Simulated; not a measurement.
# Ionising arsenic step by step, As to As¹²⁺

How much does each further electron of arsenic cost? Each ion is computed in its NIST ground configuration. Each value is a difference of total energies (Δ-SCF).

Method: Dirac Kohn-Sham, PBEsol, spin-unpolarised, spherical densities, finite nucleus; open shells fill j = l - 1/2 first. Code: a radial shooting solver on a logarithmic mesh, Libxc functionals.

### Step 1. What is computed

```
element             : arsenic (Z = 33)
charges             : 0 to 12
first configuration : [Ar] 3d10 4s2 4p3
last configuration  : [Ar] 3d3
```

### Step 2. As, [Ar] 3d10 4s2 4p3

Input:

```text
Z 33
configuration [Ar] 3d10 4s2 4p3
relativity Dirac
functional pbe_sol,pbe_sol
spin unpolarised
j_filling energy
nucleus finite rms 4.0968 fm
c 137.035999084
```

### Step 3. As⁺, [Ar] 3d10 4s2 4p2

Changes since step 2:

```diff
@@ -1,3 +1,3 @@
 Z 33
-configuration [Ar] 3d10 4s2 4p3
+configuration [Ar] 3d10 4s2 4p2
 relativity Dirac
```

### Step 4. As²⁺, [Ar] 3d10 4s2 4p1

Changes since step 3:

```diff
@@ -1,3 +1,3 @@
 Z 33
-configuration [Ar] 3d10 4s2 4p2
+configuration [Ar] 3d10 4s2 4p1
 relativity Dirac
```

### Step 5. As³⁺, [Ar] 3d10 4s2

Changes since step 4:

```diff
@@ -1,3 +1,3 @@
 Z 33
-configuration [Ar] 3d10 4s2 4p1
+configuration [Ar] 3d10 4s2
 relativity Dirac
```

### Step 6. As⁴⁺, [Ar] 3d10 4s1

Changes since step 5:

```diff
@@ -1,3 +1,3 @@
 Z 33
-configuration [Ar] 3d10 4s2
+configuration [Ar] 3d10 4s1 4p0 5s0
 relativity Dirac
```

### Step 7. As⁵⁺, [Ar] 3d10

Changes since step 6:

```diff
@@ -1,3 +1,3 @@
 Z 33
-configuration [Ar] 3d10 4s1 4p0 5s0
+configuration [Ar] 3d10
 relativity Dirac
```

### Step 8. As⁶⁺, [Ar] 3d9

Changes since step 7:

```diff
@@ -1,3 +1,3 @@
 Z 33
-configuration [Ar] 3d10
+configuration [Ar] 3d9
 relativity Dirac
```

### Step 9. As⁷⁺, [Ar] 3d8

Changes since step 8:

```diff
@@ -1,3 +1,3 @@
 Z 33
-configuration [Ar] 3d9
+configuration [Ar] 3d8 4s0 4p0
 relativity Dirac
```

### Step 10. As⁸⁺, [Ar] 3d7

Changes since step 9:

```diff
@@ -1,3 +1,3 @@
 Z 33
-configuration [Ar] 3d8 4s0 4p0
+configuration [Ar] 3d7 4s0 4p0
 relativity Dirac
```

### Step 11. As⁹⁺, [Ar] 3d6

Changes since step 10:

```diff
@@ -1,3 +1,3 @@
 Z 33
-configuration [Ar] 3d7 4s0 4p0
+configuration [Ar] 3d6 4s0 4p0
 relativity Dirac
```

### Step 12. As¹⁰⁺, [Ar] 3d5

Changes since step 11:

```diff
@@ -1,3 +1,3 @@
 Z 33
-configuration [Ar] 3d6 4s0 4p0
+configuration [Ar] 3d5
 relativity Dirac
```

### Step 13. As¹¹⁺, [Ar] 3d4

Changes since step 12:

```diff
@@ -1,3 +1,3 @@
 Z 33
-configuration [Ar] 3d5
+configuration [Ar] 3d4 4s0 4p0
 relativity Dirac
```

### Step 14. As¹²⁺, [Ar] 3d3

Changes since step 13:

```diff
@@ -1,3 +1,3 @@
 Z 33
-configuration [Ar] 3d4 4s0 4p0
+configuration [Ar] 3d3
 relativity Dirac
```

**Question.** What will these runs give? Wanted: for each run, species; configuration; Δ-SCF; −ε(HOMO); NIST; error.

As calculated:

```csv
species,configuration,Δ-SCF (eV),−ε(HOMO) (eV),NIST (eV),error (%)
As,[Ar] 3d10 4s2 4p3,8.987,5.047,9.789 (exp.),-8.2
As⁺,[Ar] 3d10 4s2 4p2,18.125,13.496,18.589 (exp.),-2.5
As²⁺,[Ar] 3d10 4s2 4p1,27.999,22.921,28.35 (exp.),-1.2
As³⁺,[Ar] 3d10 4s2,50.629,44.456,50.2 (exp.),+1.0
As⁴⁺,[Ar] 3d10 4s1,63.240,56.868,62.8 (exp.),+0.7
As⁵⁺,[Ar] 3d10,121.25,106.87,121.2 (exp.),+0.1
As⁶⁺,[Ar] 3d9,151.44,136.00,147 (theory),+3.0
As⁷⁺,[Ar] 3d8,183.67,167.23,180 (theory),+2.0
As⁸⁺,[Ar] 3d7,217.83,200.43,213 (theory),+2.3
As⁹⁺,[Ar] 3d6,253.83,235.53,247 (theory),+2.8
As¹⁰⁺,[Ar] 3d5,291.61,272.43,296 (theory),-1.5
As¹¹⁺,[Ar] 3d4,332.26,312.16,333 (theory),-0.2
```

In words: Reference values: NIST Atomic Spectra Database (exp. measured, semi-emp. semi-empirical, theory a theoretical value adopted there). Per unit of the charge left behind, the cost jumps most at As⁵⁺ ([Ar] 3d10): from 63.240 to 121.25 eV. There the highest level belongs to another shell. Against the measured or semi-empirical entries the Δ-SCF values err by -1.7 % on average (signed), at worst -8.2 % (As). Minus the highest eigenvalue gives 56 to 94 % of the Δ-SCF value along the ladder. Spin polarisation and multiplet splitting are left out, so open shells lie too high by an amount that depends on their filling.

**Sources of the measured values.**

NIST Atomic Spectra Database reports: ionisation energy of As 9.78855 eV; ionisation energy of As⁺ 18.5892 eV; ionisation energy of As²⁺ 28.349 ± 0.012 eV; ionisation energy of As³⁺ 50.15 ± 0.06 eV; ionisation energy of As⁴⁺ 62.77 ± 0.06 eV; ionisation energy of As⁵⁺ 121.19 ± 0.06 eV.

Timing: 13 timed runs behind this took 0.06 to 2.7 s of wall time each (median 0.08 s), on one thread (processor not recorded).
